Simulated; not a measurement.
# Cu2Ge3Mo: what a guessed cell relaxes into, part 2 of 4

Where does this trial cell of Cu2Ge3Mo go when cell and atoms are let free?

DFT PBE, scalar-relativistic, plane waves, PAW. Earlier steps stand in the parts before.

### 3 Coarse relaxation

Edit input.yaml of step 2 so:

```diff
@@ -25 +25,6 @@
   eigenvalues: true
+relax:
+  adjacent_minimum: "off"
+  f_tol: 0.04
+  max_steps: 70
+  cell: { stress_tol: 0.4 }
```

On the command line:

```bash
$ dft run input.yaml --threads 1 --pin off --max-ram 2560MiB --backend cpu --events-out ev --progress --plain --runs-dir out
```

The program printed:

```text
Warning: RAYON_NUM_THREADS=1 ignored (pool sized by the plan → 1); use --threads N
Engine: dft, aarch64-unknown-linux-gnu
Pseudopotentials: kind: paw
Pseudopotential: Cu, paw, valence charge 19, recommended cutoff 420 eV (normal), Cu.paw
Pseudopotential: Ge, paw, valence charge 14, recommended cutoff 420 eV (normal), Ge.paw
Pseudopotential: Mo, paw, valence charge 14, recommended cutoff 420 eV (normal), Mo.paw
Functional definition: PBE
  parameter kappa = 0.804
  parameter beta = 0.06672455060314922
  exchange = pbe_x(kappa = kappa, mu = beta*pi^2/3)
  correlation = pbe_c(beta = beta)
Crystal: 6 atoms, lattice volume = 104.246 Å³
Basis set: ecut = 420 eV, 2013 PW (Γ), exchange–correlation on 72×72×60 points (8 copies of the dense FFT grid, shifted against one another)
Bands: 57, of which v1, the nominal top of the filled ones, is band 47 counted from 1 (46 counted from 0)
Symmetry: 24 space group operations
Space group: P6/mmm (ITA 191), of the structure as read, at distance tolerance 4.7e-5 Å
k-points: 21 of 144
Non-local potential: Cu, projectors of the file, l = 0: 3, l = 1: 2, l = 2: 3, l = 3: 1
Non-local potential: Ge, projectors of the file, l = 0: 2, l = 1: 2, l = 2: 3, l = 3: 1
Non-local potential: Mo, projectors of the file, l = 0: 3, l = 1: 2, l = 2: 2, l = 3: 1
PAW form: soft (Blöchl's): semilocal exchange-correlation on the pseudo side does not see the compensation charge
PAW one-centre angular grid: Cu, 590 points (default); XC on 64 Gauss nodes
PAW one-centre angular grid: Ge, 590 points (default); XC on 64 Gauss nodes
PAW one-centre angular grid: Mo, 590 points (default); XC on 64 Gauss nodes
Initial density: superposition of atomic densities (neutral atoms: chi_scale 0, normalization atom), corrected by the library's trained network
Initial wavefunctions: pseudopotential atomic-orbital guess
Functional: x = pbe(κ = 0.804, μ = 0.2195149727645171), c = pbe(β = 0.06672455060314922)
SCF iter   1: F=—  HF=-31086.511130 eV  |F-HF|=—  |Δ(HF+E_count)|=         —  Δρ=8.39e-3  dr2=5.08e-2  ethr=1.77e-3  ⟨swp⟩=5.6  Hψ=3794  notcnv=0  defer=8
preconditioner: auto → Kerker (q_TF=auto, 2.682 Å⁻¹)  [metal: Δε(μ)=0.061 eV  Ē_g=15.709 eV  σ=0.100 eV  W_gap=0.31  n_scr=26 (ndim 8)  ℏωp=30.4 eV  f_vac=0.000  D(μ)=7.27/eV (n_scr^D=70)]
SCF iter   2: F=—  HF=-31086.501312 eV  |F-HF|=—  |Δ(HF+E_count)|=   9.82e-3  Δρ=2.78e-3  dr2=5.53e-3  ethr=5.41e-5  ⟨swp⟩=2.0  Hψ=1575  notcnv=0  defer=10
SCF iter   3: F=—  HF=-31086.500950 eV  |F-HF|=—  |Δ(HF+E_count)|=   3.63e-4  Δρ=1.06e-3  dr2=6.12e-4  ethr=5.88e-6  ⟨swp⟩=2.0  Hψ=1743  notcnv=0  defer=10
SCF iter   4: F=—  HF=-31086.501067 eV  |F-HF|=—  |Δ(HF+E_count)|=   1.17e-4  Δρ=5.46e-4  dr2=2.38e-4  ethr=6.51e-7  ⟨swp⟩=2.0  Hψ=1481  notcnv=0  defer=10
SCF iter   5: F=—  HF=-31086.501033 eV  |F-HF|=—  |Δ(HF+E_count)|=   3.40e-5  Δρ=1.01e-4  dr2=1.08e-5  ethr=2.53e-7  ⟨swp⟩=2.0  Hψ=1432  notcnv=0  defer=10
SCF iter   6: F=—  HF=-31086.500997 eV  |F-HF|=—  |Δ(HF+E_count)|=   3.58e-5  Δρ=2.82e-5  dr2=1.21e-6  ethr=1.15e-8  ⟨swp⟩=2.0  Hψ=1466  notcnv=0  defer=10
SCF iter   7: F=—  HF=-31086.500997 eV  |F-HF|=—  |Δ(HF+E_count)|=   4.56e-8  Δρ=1.26e-5  dr2=2.75e-7  ethr=1.29e-9  ⟨swp⟩=1.9  Hψ=1263  notcnv=0  defer=10
SCF iter   8: F=-31086.500997 eV  HF=-31086.500997 eV  |F-HF|=4.78e-8  |Δ(HF+E_count)|=   3.44e-8  Δρ=3.97e-6  dr2=2.42e-8  ethr=1.06e-10  ⟨swp⟩=8.0  Hψ=4643  notcnv=0
SCF 1 converged in 8 iterations: F = -31086.500997 eV  dr2 = 2.42e-8
relax step   1: F+E_penalty+E_count = -31086.50099681 eV  Δ(F+E_penalty+E_count) = +0.000e0 eV  max|allowed force component| = 1.185e-17 eV/Å  Δτ_max = 0.0000 Å  P = -5.057 GPa  Ω = 104.246 Å³  (8 SCF iters, dr2 threshold 1.00e-7 eV, accepted)
Crystal: 6 atoms, lattice volume = 99.055 Å³
Basis set: ecut = 420 eV, 1915 PW (Γ), exchange–correlation on 72×72×60 points (8 copies of the dense FFT grid, shifted against one another)
Initial density: handed on by an earlier stage of this run
Initial wavefunctions: those handed on with the density
iter 1 solved again at ethr=1.69e-4 eV; its pass at ethr=3.10e-3 eV (dr2=1.59e-1 eV) is discarded
SCF iter   1: F=—  HF=-31086.820239 eV  |F-HF|=—  |Δ(HF+E_count)|=         —  Δρ=1.46e-2  dr2=1.63e-1  ethr=1.69e-4  ⟨swp⟩=1.8  Hψ=5527  notcnv=0
preconditioner: auto → Kerker (q_TF=auto, 2.705 Å⁻¹)  [metal: Δε(μ)=0.012 eV  Ē_g=15.946 eV  σ=0.100 eV  W_gap=0.07  n_scr=26 (ndim 8)  ℏωp=31.2 eV  f_vac=0.000  D(μ)=8.60/eV (n_scr^D=118)]
SCF iter   2: F=—  HF=-31086.800033 eV  |F-HF|=—  |Δ(HF+E_count)|=   2.02e-2  Δρ=3.25e-3  dr2=1.35e-2  ethr=1.69e-4  ⟨swp⟩=2.0  Hψ=1685  notcnv=0
SCF iter   3: F=—  HF=-31086.796645 eV  |F-HF|=—  |Δ(HF+E_count)|=   3.39e-3  Δρ=2.42e-3  dr2=7.46e-3  ethr=1.43e-5  ⟨swp⟩=2.0  Hψ=1430  notcnv=0
SCF iter   4: F=—  HF=-31086.795627 eV  |F-HF|=—  |Δ(HF+E_count)|=   1.02e-3  Δρ=6.69e-4  dr2=5.56e-4  ethr=7.94e-6  ⟨swp⟩=2.0  Hψ=1402  notcnv=0
SCF iter   5: F=—  HF=-31086.795644 eV  |F-HF|=—  |Δ(HF+E_count)|=   1.73e-5  Δρ=2.59e-4  dr2=6.03e-5  ethr=5.91e-7  ⟨swp⟩=2.0  Hψ=1492  notcnv=0
SCF iter   6: F=—  HF=-31086.795637 eV  |F-HF|=—  |Δ(HF+E_count)|=   7.25e-6  Δρ=6.91e-5  dr2=9.29e-6  ethr=6.42e-8  ⟨swp⟩=2.0  Hψ=1767  notcnv=0
SCF iter   7: F=—  HF=-31086.795638 eV  |F-HF|=—  |Δ(HF+E_count)|=   1.23e-6  Δρ=4.06e-5  dr2=2.70e-6  ethr=9.88e-9  ⟨swp⟩=2.0  Hψ=1917  notcnv=0
SCF iter   8: F=—  HF=-31086.795637 eV  |F-HF|=—  |Δ(HF+E_count)|=   7.81e-7  Δρ=2.16e-5  dr2=7.45e-7  ethr=2.87e-9  ⟨swp⟩=2.0  Hψ=1736  notcnv=0
SCF iter   9: F=-31086.795637 eV  HF=-31086.795637 eV  |F-HF|=1.64e-8  |Δ(HF+E_count)|=   1.08e-7  Δρ=4.92e-6  dr2=2.96e-8  ethr=6.38e-10  ⟨swp⟩=4.0  Hψ=3603  notcnv=0
SCF 2 converged in 9 iterations: F = -31086.795637 eV  dr2 = 2.96e-8
relax step   2: F+E_penalty+E_count = -31086.79563729 eV  Δ(F+E_penalty+E_count) = -2.946e-1 eV  max|allowed force component| = 4.337e-18 eV/Å  Δτ_max = 0.0000 Å  P = -1.819 GPa  Ω = 99.055 Å³  energy of the carried Pulay correction = +1.747e-3 eV  (9 SCF iters, dr2 threshold 6.00e-7 eV, accepted)
Crystal: 6 atoms, lattice volume = 96.000 Å³
Basis set: ecut = 420 eV, 1891 PW (Γ), exchange–correlation on 72×72×60 points (8 copies of the dense FFT grid, shifted against one another)
iter 1 solved again at ethr=1.44e-4 eV; its pass at ethr=3.10e-3 eV (dr2=1.36e-1 eV) is discarded
SCF iter   1: F=—  HF=-31086.982051 eV  |F-HF|=—  |Δ(HF+E_count)|=         —  Δρ=1.32e-2  dr2=1.36e-1  ethr=1.44e-4  ⟨swp⟩=1.6  Hψ=6383  notcnv=0
preconditioner: auto → Kerker (q_TF=auto, 2.719 Å⁻¹)  [metal: Δε(μ)=0.053 eV  Ē_g=16.189 eV  σ=0.100 eV  W_gap=0.29  n_scr=26 (ndim 8)  ℏωp=31.7 eV  f_vac=0.000  D(μ)=7.66/eV (n_scr^D=82)]
SCF iter   2: F=—  HF=-31086.965277 eV  |F-HF|=—  |Δ(HF+E_count)|=   1.68e-2  Δρ=2.93e-3  dr2=1.18e-2  ethr=1.44e-4  ⟨swp⟩=2.0  Hψ=1647  notcnv=0
SCF iter   3: F=—  HF=-31086.962203 eV  |F-HF|=—  |Δ(HF+E_count)|=   3.07e-3  Δρ=2.26e-3  dr2=6.63e-3  ethr=1.25e-5  ⟨swp⟩=2.0  Hψ=2090  notcnv=0
SCF iter   4: F=—  HF=-31086.961227 eV  |F-HF|=—  |Δ(HF+E_count)|=   9.77e-4  Δρ=7.31e-4  dr2=7.46e-4  ethr=7.05e-6  ⟨swp⟩=2.0  Hψ=1374  notcnv=0
SCF iter   5: F=—  HF=-31086.961192 eV  |F-HF|=—  |Δ(HF+E_count)|=   3.49e-5  Δρ=3.23e-4  dr2=9.16e-5  ethr=7.94e-7  ⟨swp⟩=2.0  Hψ=1549  notcnv=0
SCF iter   6: F=—  HF=-31086.961088 eV  |F-HF|=—  |Δ(HF+E_count)|=   1.04e-4  Δρ=7.19e-5  dr2=7.23e-6  ethr=9.74e-8  ⟨swp⟩=2.0  Hψ=1851  notcnv=0
SCF iter   7: F=—  HF=-31086.961088 eV  |F-HF|=—  |Δ(HF+E_count)|=   5.31e-7  Δρ=2.58e-5  dr2=8.50e-7  ethr=7.69e-9  ⟨swp⟩=3.0  Hψ=2291  notcnv=0
SCF iter   8: F=-31086.961088 eV  HF=-31086.961088 eV  |F-HF|=3.43e-7  |Δ(HF+E_count)|=   3.87e-9  Δρ=1.16e-5  dr2=1.14e-7  ethr=6.38e-10  ⟨swp⟩=5.5  Hψ=4903  notcnv=0
SCF 3 converged in 8 iterations: F = -31086.961088 eV  dr2 = 1.14e-7
relax step   3: F+E_penalty+E_count = -31086.96108777 eV  Δ(F+E_penalty+E_count) = -1.655e-1 eV  max|allowed force component| = 2.621e-17 eV/Å  Δτ_max = 0.0000 Å  P = +0.794 GPa  Ω = 96.000 Å³  energy of the carried Pulay correction = +2.867e-3 eV  (8 SCF iters, dr2 threshold 6.00e-7 eV, accepted)
Crystal: 6 atoms, lattice volume = 96.190 Å³
Basis set: ecut = 420 eV, 1867 PW (Γ), exchange–correlation on 72×72×60 points (8 copies of the dense FFT grid, shifted against one another)
iter 1 solved again at ethr=6.13e-6 eV; its pass at ethr=3.10e-3 eV (dr2=5.77e-3 eV) is discarded
SCF iter   1: F=—  HF=-31086.981142 eV  |F-HF|=—  |Δ(HF+E_count)|=         —  Δρ=2.48e-3  dr2=5.87e-3  ethr=6.13e-6  ⟨swp⟩=2.0  Hψ=7267  notcnv=0
preconditioner: auto → Kerker (q_TF=auto, 2.718 Å⁻¹)  [metal: Δε(μ)=0.039 eV  Ē_g=16.239 eV  σ=0.100 eV  W_gap=0.22  n_scr=32 (ndim 8)  ℏωp=31.7 eV  f_vac=0.000  D(μ)=7.87/eV (n_scr^D=82)]
SCF iter   2: F=—  HF=-31086.980415 eV  |F-HF|=—  |Δ(HF+E_count)|=   7.27e-4  Δρ=1.11e-3  dr2=1.78e-3  ethr=6.13e-6  ⟨swp⟩=2.0  Hψ=1281  notcnv=0
SCF iter   3: F=—  HF=-31086.980110 eV  |F-HF|=—  |Δ(HF+E_count)|=   3.04e-4  Δρ=6.20e-4  dr2=5.13e-4  ethr=1.89e-6  ⟨swp⟩=2.0  Hψ=1420  notcnv=0
SCF iter   4: F=—  HF=-31086.979911 eV  |F-HF|=—  |Δ(HF+E_count)|=   2.00e-4  Δρ=2.52e-4  dr2=6.24e-5  ethr=5.46e-7  ⟨swp⟩=2.0  Hψ=1771  notcnv=0
SCF iter   5: F=—  HF=-31086.979901 eV  |F-HF|=—  |Δ(HF+E_count)|=   1.01e-5  Δρ=6.14e-5  dr2=3.40e-6  ethr=6.64e-8  ⟨swp⟩=2.1  Hψ=1768  notcnv=0
SCF iter   6: F=—  HF=-31086.979901 eV  |F-HF|=—  |Δ(HF+E_count)|=   6.62e-7  Δρ=2.87e-5  dr2=8.04e-7  ethr=6.38e-10  ⟨swp⟩=7.1  Hψ=6306  notcnv=0
SCF iter   7: F=-31086.979901 eV  HF=-31086.979901 eV  |F-HF|=4.16e-7  |Δ(HF+E_count)|=   9.11e-8  Δρ=1.43e-5  dr2=2.36e-7  ethr=6.38e-10  ⟨swp⟩=4.4  Hψ=4338  notcnv=0
the search or the solves at the SCF's close seem to have found levels that the self-consistency loop had missed (the run counts 1). By its estimate they hold under 1e-12 electrons; where the run keeps them, the occupations were computed again with them
SCF 4 converged in 7 iterations: F = -31086.979901 eV  dr2 = 2.36e-7
relax step   4: F+E_penalty+E_count = -31086.97990091 eV  Δ(F+E_penalty+E_count) = -1.881e-2 eV  max|allowed force component| = 1.619e-17 eV/Å  Δτ_max = 0.0000 Å  P = +0.966 GPa  Ω = 96.190 Å³  energy of the carried Pulay correction = +2.863e-3 eV  (7 SCF iters, dr2 threshold 6.00e-7 eV, accepted)
Crystal: 6 atoms, lattice volume = 97.156 Å³
iter 1 solved again at ethr=5.63e-6 eV; its pass at ethr=3.10e-3 eV (dr2=5.29e-3 eV) is discarded
SCF iter   1: F=—  HF=-31086.983695 eV  |F-HF|=—  |Δ(HF+E_count)|=         —  Δρ=2.65e-3  dr2=5.18e-3  ethr=5.63e-6  ⟨swp⟩=2.0  Hψ=5418  notcnv=0
preconditioner: auto → Kerker (q_TF=auto, 2.713 Å⁻¹)  [metal: Δε(μ)=0.015 eV  Ē_g=16.190 eV  σ=0.100 eV  W_gap=0.08  n_scr=32 (ndim 8)  ℏωp=31.5 eV  f_vac=0.000  D(μ)=8.15/eV (n_scr^D=82)]
SCF iter   2: F=—  HF=-31086.982987 eV  |F-HF|=—  |Δ(HF+E_count)|=   7.07e-4  Δρ=5.35e-4  dr2=4.70e-4  ethr=5.51e-6  ⟨swp⟩=2.0  Hψ=1443  notcnv=0
SCF iter   3: F=—  HF=-31086.982749 eV  |F-HF|=—  |Δ(HF+E_count)|=   2.38e-4  Δρ=4.16e-4  dr2=2.42e-4  ethr=5.00e-7  ⟨swp⟩=2.0  Hψ=1507  notcnv=0
SCF iter   4: F=—  HF=-31086.982711 eV  |F-HF|=—  |Δ(HF+E_count)|=   3.80e-5  Δρ=1.31e-4  dr2=2.00e-5  ethr=2.57e-7  ⟨swp⟩=2.0  Hψ=1492  notcnv=0
SCF iter   5: F=—  HF=-31086.982714 eV  |F-HF|=—  |Δ(HF+E_count)|=   3.02e-6  Δρ=4.38e-5  dr2=1.65e-6  ethr=2.13e-8  ⟨swp⟩=2.0  Hψ=1796  notcnv=0
SCF iter   6: F=-31086.982714 eV  HF=-31086.982714 eV  |F-HF|=1.45e-7  |Δ(HF+E_count)|=   3.49e-7  Δρ=1.28e-5  dr2=2.56e-7  ethr=6.38e-10  ⟨swp⟩=6.7  Hψ=5764  notcnv=0
SCF 5 converged in 6 iterations: F = -31086.982714 eV  dr2 = 2.56e-7
relax step   5: F+E_penalty+E_count = -31086.98271389 eV  Δ(F+E_penalty+E_count) = -2.813e-3 eV  max|allowed force component| = 1.484e-17 eV/Å  Δτ_max = 0.0000 Å  P = -0.075 GPa  Ω = 97.156 Å³  energy of the carried Pulay correction = +2.535e-3 eV  (6 SCF iters, dr2 threshold 6.00e-7 eV, accepted)
Basis set: ecut = 420 eV, 1867 PW (Γ), exchange–correlation on 72×72×54 points (8 copies of the dense FFT grid, shifted against one another)
Initial wavefunctions: pseudopotential atomic-orbital guess (no wavefunctions were taken with the density)
iter 1 solved again at ethr=8.02e-8 eV; its pass at ethr=3.10e-3 eV (dr2=7.54e-5 eV) is discarded
SCF iter   1: F=—  HF=-31086.977408 eV  |F-HF|=—  |Δ(HF+E_count)|=         —  Δρ=8.33e-4  dr2=2.19e-5  ethr=8.02e-8  ⟨swp⟩=3.1  Hψ=7071  notcnv=0
preconditioner: auto → Kerker (q_TF=auto, 2.713 Å⁻¹)  [metal: Δε(μ)=0.020 eV  Ē_g=16.182 eV  σ=0.100 eV  W_gap=0.11  n_scr=32 (ndim 8)  ℏωp=31.5 eV  f_vac=0.000  D(μ)=8.18/eV (n_scr^D=82)]
SCF iter   2: F=—  HF=-31086.979104 eV  |F-HF|=—  |Δ(HF+E_count)|=   1.70e-3  Δρ=4.51e-4  dr2=1.99e-5  ethr=2.33e-8  ⟨swp⟩=3.0  Hψ=2457  notcnv=0
SCF iter   3: F=—  HF=-31086.979670 eV  |F-HF|=—  |Δ(HF+E_count)|=   5.66e-4  Δρ=1.06e-4  dr2=5.05e-7  ethr=2.12e-8  ⟨swp⟩=1.8  Hψ=1249  notcnv=0
SCF iter   4: F=—  HF=-31086.979709 eV  |F-HF|=—  |Δ(HF+E_count)|=   3.94e-5  Δρ=6.38e-6  dr2=1.70e-8  ethr=5.37e-10  ⟨swp⟩=2.0  Hψ=2184  notcnv=0
SCF iter   5: F=—  HF=-31086.979709 eV  |F-HF|=—  |Δ(HF+E_count)|=   9.58e-8  Δρ=6.53e-6  dr2=2.91e-8  ethr=1.81e-11  ⟨swp⟩=2.0  Hψ=2186  notcnv=0
SCF iter   6: F=—  HF=-31086.979709 eV  |F-HF|=—  |Δ(HF+E_count)|=   1.98e-9  Δρ=1.89e-6  dr2=3.78e-9  ethr=4.09e-12  ⟨swp⟩=2.5  Hψ=4193  notcnv=0
SCF iter   7: F=-31086.979709 eV  HF=-31086.979709 eV  |F-HF|=5.13e-10  |Δ(HF+E_count)|=   2.84e-9  Δρ=6.59e-7  dr2=6.95e-10  ethr=4.02e-12  ⟨swp⟩=4.0  Hψ=3527  notcnv=0
SCF 6 converged in 7 iterations: F = -31086.979709 eV  dr2 = 6.95e-10
relax step   6: F+E_penalty+E_count = -31086.97970943 eV  Δ(F+E_penalty+E_count) = +3.004e-3 eV  max|allowed force component| = 1.253e-17 eV/Å  Δτ_max = 0.0000 Å  P = -0.067 GPa  Ω = 97.156 Å³  stress off target by 6.84e-2 GPa  SCF on the basis re-selected at this cell (its energy is not comparable with the rows above)  (7 SCF iters)
basis re-selected at this cell: Δ(F+E_penalty+E_count) = +3.004e-3 eV, ΔP = +0.008 GPa vs the last step (what re-selecting the basis moved, of the pressure what is left beyond the Pulay correction that the steps carried, after the strain that the cell walked since its last selection, with what the two solves' SCF thresholds leave and, on support functions, any second-order correction that the steps lacked; it is no measure of the basis error at this ecutwfc). The dense FFT grid was sized anew with the basis: this SCF ran on 36×36×27 points, the steps before it on 36×36×30, so part of this shift can come from that change (see relax.cell in the input reference). This SCF's stress stands 6.84e-2 GPa from its target on what of the cell is left free (relax.cell.stress_tol is 4.00e-1 GPa) and its largest allowed force component is 1.25e-17 eV/Å (relax.f_tol is 4.00e-2 eV/Å): within both
SCF converged after 7 iterations
Free energy (F): -31086.979709 eV
Harris-Foulkes:  -31086.979709 eV  (|F-HF|=5.13e-10)
Internal energy: -31086.938807 eV  (E = F + TS)
E sigma→0 (E₀):  -31086.959258 eV
Entropy (-TS):   -0.040902 eV (-6.817 meV/atom)
Fermi energy:    14.174586 eV
--- Per-component energies (eV) ---
  E_band       = -1222.923590
  E_kinetic    = 1371.926403
  E_local      = -17384.217278  (includes V_loc(G=0)·N_el)
  E_nonlocal   = 2181.321456
  E_hartree    = 7621.459075
  E_xc         = -587.359516
  E_vxc        = -651.278814  (∫ρ·V_xc dr)
  E_paw        = -12585.595405  (= ΣΔE_a)
  E_vpaw       = -1983.593711  (= ΣTr[D̂ρ^β])
  E_aug_tail   = 0.001809  (compensation charges beyond the density's cutoff)
  E_ewald      = -11704.475351
  E_smearing   = -0.040902  (= −TS)
  E_closure    = 0.000000  (closes the sum)
  Σ components = -31086.979709   (vs F -31086.979709, Δ=0.00e0)
--- Forces (eV/Å), atoms counted from 1 ---
  atom   1  Cu     0.00000000     0.00000000     0.00000000
  atom   2  Cu    -0.00000000    -0.00000000    -0.00000000
  atom   3  Ge     0.00000000     0.00000000     0.00000000
  atom   4  Ge     0.00000000    -0.00000000     0.00000000
  atom   5  Ge    -0.00000000    -0.00000000     0.00000000
  atom   6  Mo    -0.00000000     0.00000000     0.00000000
  max |Σ_I F_I| component: 3.47e-18 eV/Å
--- Stress (GPa, compression-positive) ---
       -0.066656      -0.000000      -0.000000
       -0.000000      -0.066656      -0.000000
       -0.000000      -0.000000      -0.068405
  P = ⅓ Tr σ = -0.0672 GPa (-0.672 kbar)
--- Band table (eV; the first three rows and the last of 21) ---
  k-point 0: bands = ["-99.3251", "-99.3249", "-56.8439", "-56.8434", "-56.6349", "-56.6349", "-56.6315", "-56.6315", "-46.8255", "-20.8910", "-20.8910", "-20.8583", "-10.9600", "-10.9065", "-10.9065", "-10.8544", "-10.7710", "-10.7710", "-10.7672", "-10.7320", "-10.7320", "-10.7076", "-10.7076", "-10.6868", "-10.6807", "-10.6807", "-10.6456", "1.0194", "6.4968", "6.7169", "6.7169", "9.6018", "9.6341", "9.6341", "9.7144", "9.7144", "10.4018", "10.4018", "10.7329", "10.7329", "11.2076", "11.4700", "11.6675", "11.6675", "12.4134", "14.0844", "14.0844", "14.3871", "14.3871", "14.8492", "17.6119", "17.9455", "17.9455", "18.7119", "20.7879", "20.8134", "21.1708"]
  k-point 1: bands = ["-99.3252", "-99.3249", "-56.8441", "-56.8435", "-56.6349", "-56.6349", "-56.6315", "-56.6315", "-46.8250", "-20.8900", "-20.8900", "-20.8697", "-10.9582", "-10.9061", "-10.9061", "-10.8603", "-10.7704", "-10.7704", "-10.7624", "-10.7319", "-10.7319", "-10.7083", "-10.7083", "-10.6876", "-10.6771", "-10.6771", "-10.6456", "1.4821", "6.8638", "6.8638", "7.0539", "8.0657", "9.4341", "9.4341", "9.8054", "9.8054", "10.1531", "10.4326", "10.4326", "10.9069", "10.9069", "11.1363", "11.7238", "11.7238", "13.5175", "13.5175", "13.5332", "14.6215", "14.6215", "15.6487", "16.2543", "16.5798", "16.5798", "19.2409", "19.2409", "19.7566", "21.1322"]
  k-point 2: bands = ["-99.3252", "-99.3248", "-56.8442", "-56.8435", "-56.6349", "-56.6349", "-56.6315", "-56.6315", "-46.8246", "-20.8890", "-20.8890", "-20.8811", "-10.9563", "-10.9058", "-10.9058", "-10.8660", "-10.7698", "-10.7698", "-10.7576", "-10.7318", "-10.7318", "-10.7090", "-10.7090", "-10.6883", "-10.6734", "-10.6734", "-10.6456", "2.1447", "6.3565", "7.0202", "7.0202", "7.9257", "9.2552", "9.2552", "9.9152", "9.9152", "10.1414", "10.3751", "10.5128", "10.5128", "11.6127", "11.6127", "11.6538", "11.6538", "11.9627", "11.9627", "14.2911", "15.0416", "16.1588", "16.1588", "16.1952", "16.1975", "16.1975", "16.7274", "16.7274", "18.8671", "21.5669"]
  k-point 20: bands = ["-99.3250", "-99.3250", "-56.8439", "-56.8439", "-56.6352", "-56.6332", "-56.6332", "-56.6313", "-46.8246", "-20.8893", "-20.8893", "-20.8809", "-10.8744", "-10.8524", "-10.8524", "-10.8090", "-10.8090", "-10.7683", "-10.7683", "-10.7461", "-10.7355", "-10.7340", "-10.7159", "-10.7159", "-10.7085", "-10.7085", "-10.6996", "3.5649", "3.5649", "6.1237", "8.0836", "8.0836", "9.6870", "9.6870", "9.9500", "10.2119", "10.2683", "10.2683", "10.5025", "10.7790", "10.7790", "10.9472", "11.4312", "12.6958", "12.6958", "13.6763", "13.8149", "13.8149", "15.1373", "15.3512", "15.3512", "17.9338", "18.2213", "18.2213", "18.9081", "18.9081", "19.1648"]
--- Relaxed structure (5 steps of the walk, 5 accepted, 1 SCFs on fresh bases) ---
  F+E_penalty+E_count = -31086.97970943 eV   max|allowed force component| = 1.253e-17 eV/Å   (the final SCF, on the basis selected at the relaxed cell)
  cell:  # Å, volume = 97.1561 Å³
    - [5.372951582888865, 2.9560600101725624e-9, -8.465342436332163e-18]
    - [-2.6864757940044557, 4.653112562607538, 4.2326712221995206e-18]
    - [-7.054166913964258e-18, 5.964075797973611e-35, 3.886097229052035]
  atoms:
    - { symbol: Cu, position: [0.3333333333333332, 0.6666666666666665, -4.534050886634148e-34] }
    - { symbol: Cu, position: [0.6666666666666666, 0.3333333333333333, 7.703719777548943e-34] }
    - { symbol: Ge, position: [0.49999999999999994, -4.170349982138442e-28, 0.49999999999999994] }
    - { symbol: Ge, position: [-5.485469948375011e-17, 0.49999999999999994, 0.49999999999999994] }
    - { symbol: Ge, position: [0.5, 0.5, 0.49999999999999994] }
    - { symbol: Mo, position: [2.5205921453469196e-34, 2.6272861460032e-34, -3.7092061506874214e-68] }
```

Wall time 44 s (1 thread of Arm Neoverse V2, shared host); peak memory 0.44 GiB.

Relaxation path:

```csv
step,E - E(step 1) (eV/cell),largest force component (eV/Å),pressure (GPa),volume (Å³)
1,0.0000,0.0000,-5.06,104.25
2,-0.2946,0.0000,-1.82,99.06
3,-0.4601,0.0000,0.79,96.00
4,-0.4789,0.0000,0.97,96.19
5,-0.4817,0.0000,-0.08,97.16
6,-0.4787,0.0000,-0.07,97.16
```

Step 1 is the start. Step 6 repeats the geometry before it on a plane-wave basis chosen anew for that cell, so its energy need not be comparable with the rows above.

|  | before | after | change |
| --- | --- | --- | --- |
| a (Å) | 5.247 | 5.373 | +2.4 % |
| b (Å) | 5.247 | 5.373 | +2.4 % |
| c (Å) | 4.372 | 3.886 | -11.1 % |
| volume (Å³/atom) | 17.37 | 16.19 | -6.8 % |
| shortest distance (Å) | 2.623 | 2.486 | -5.2 % |
| space group (0.01 Å) | P6/mmm | P6/mmm | same |

Forces and stress were held to the start's 24 operations: a distortion of lower symmetry was not tested.

(Part 2 of 4 ends here.)
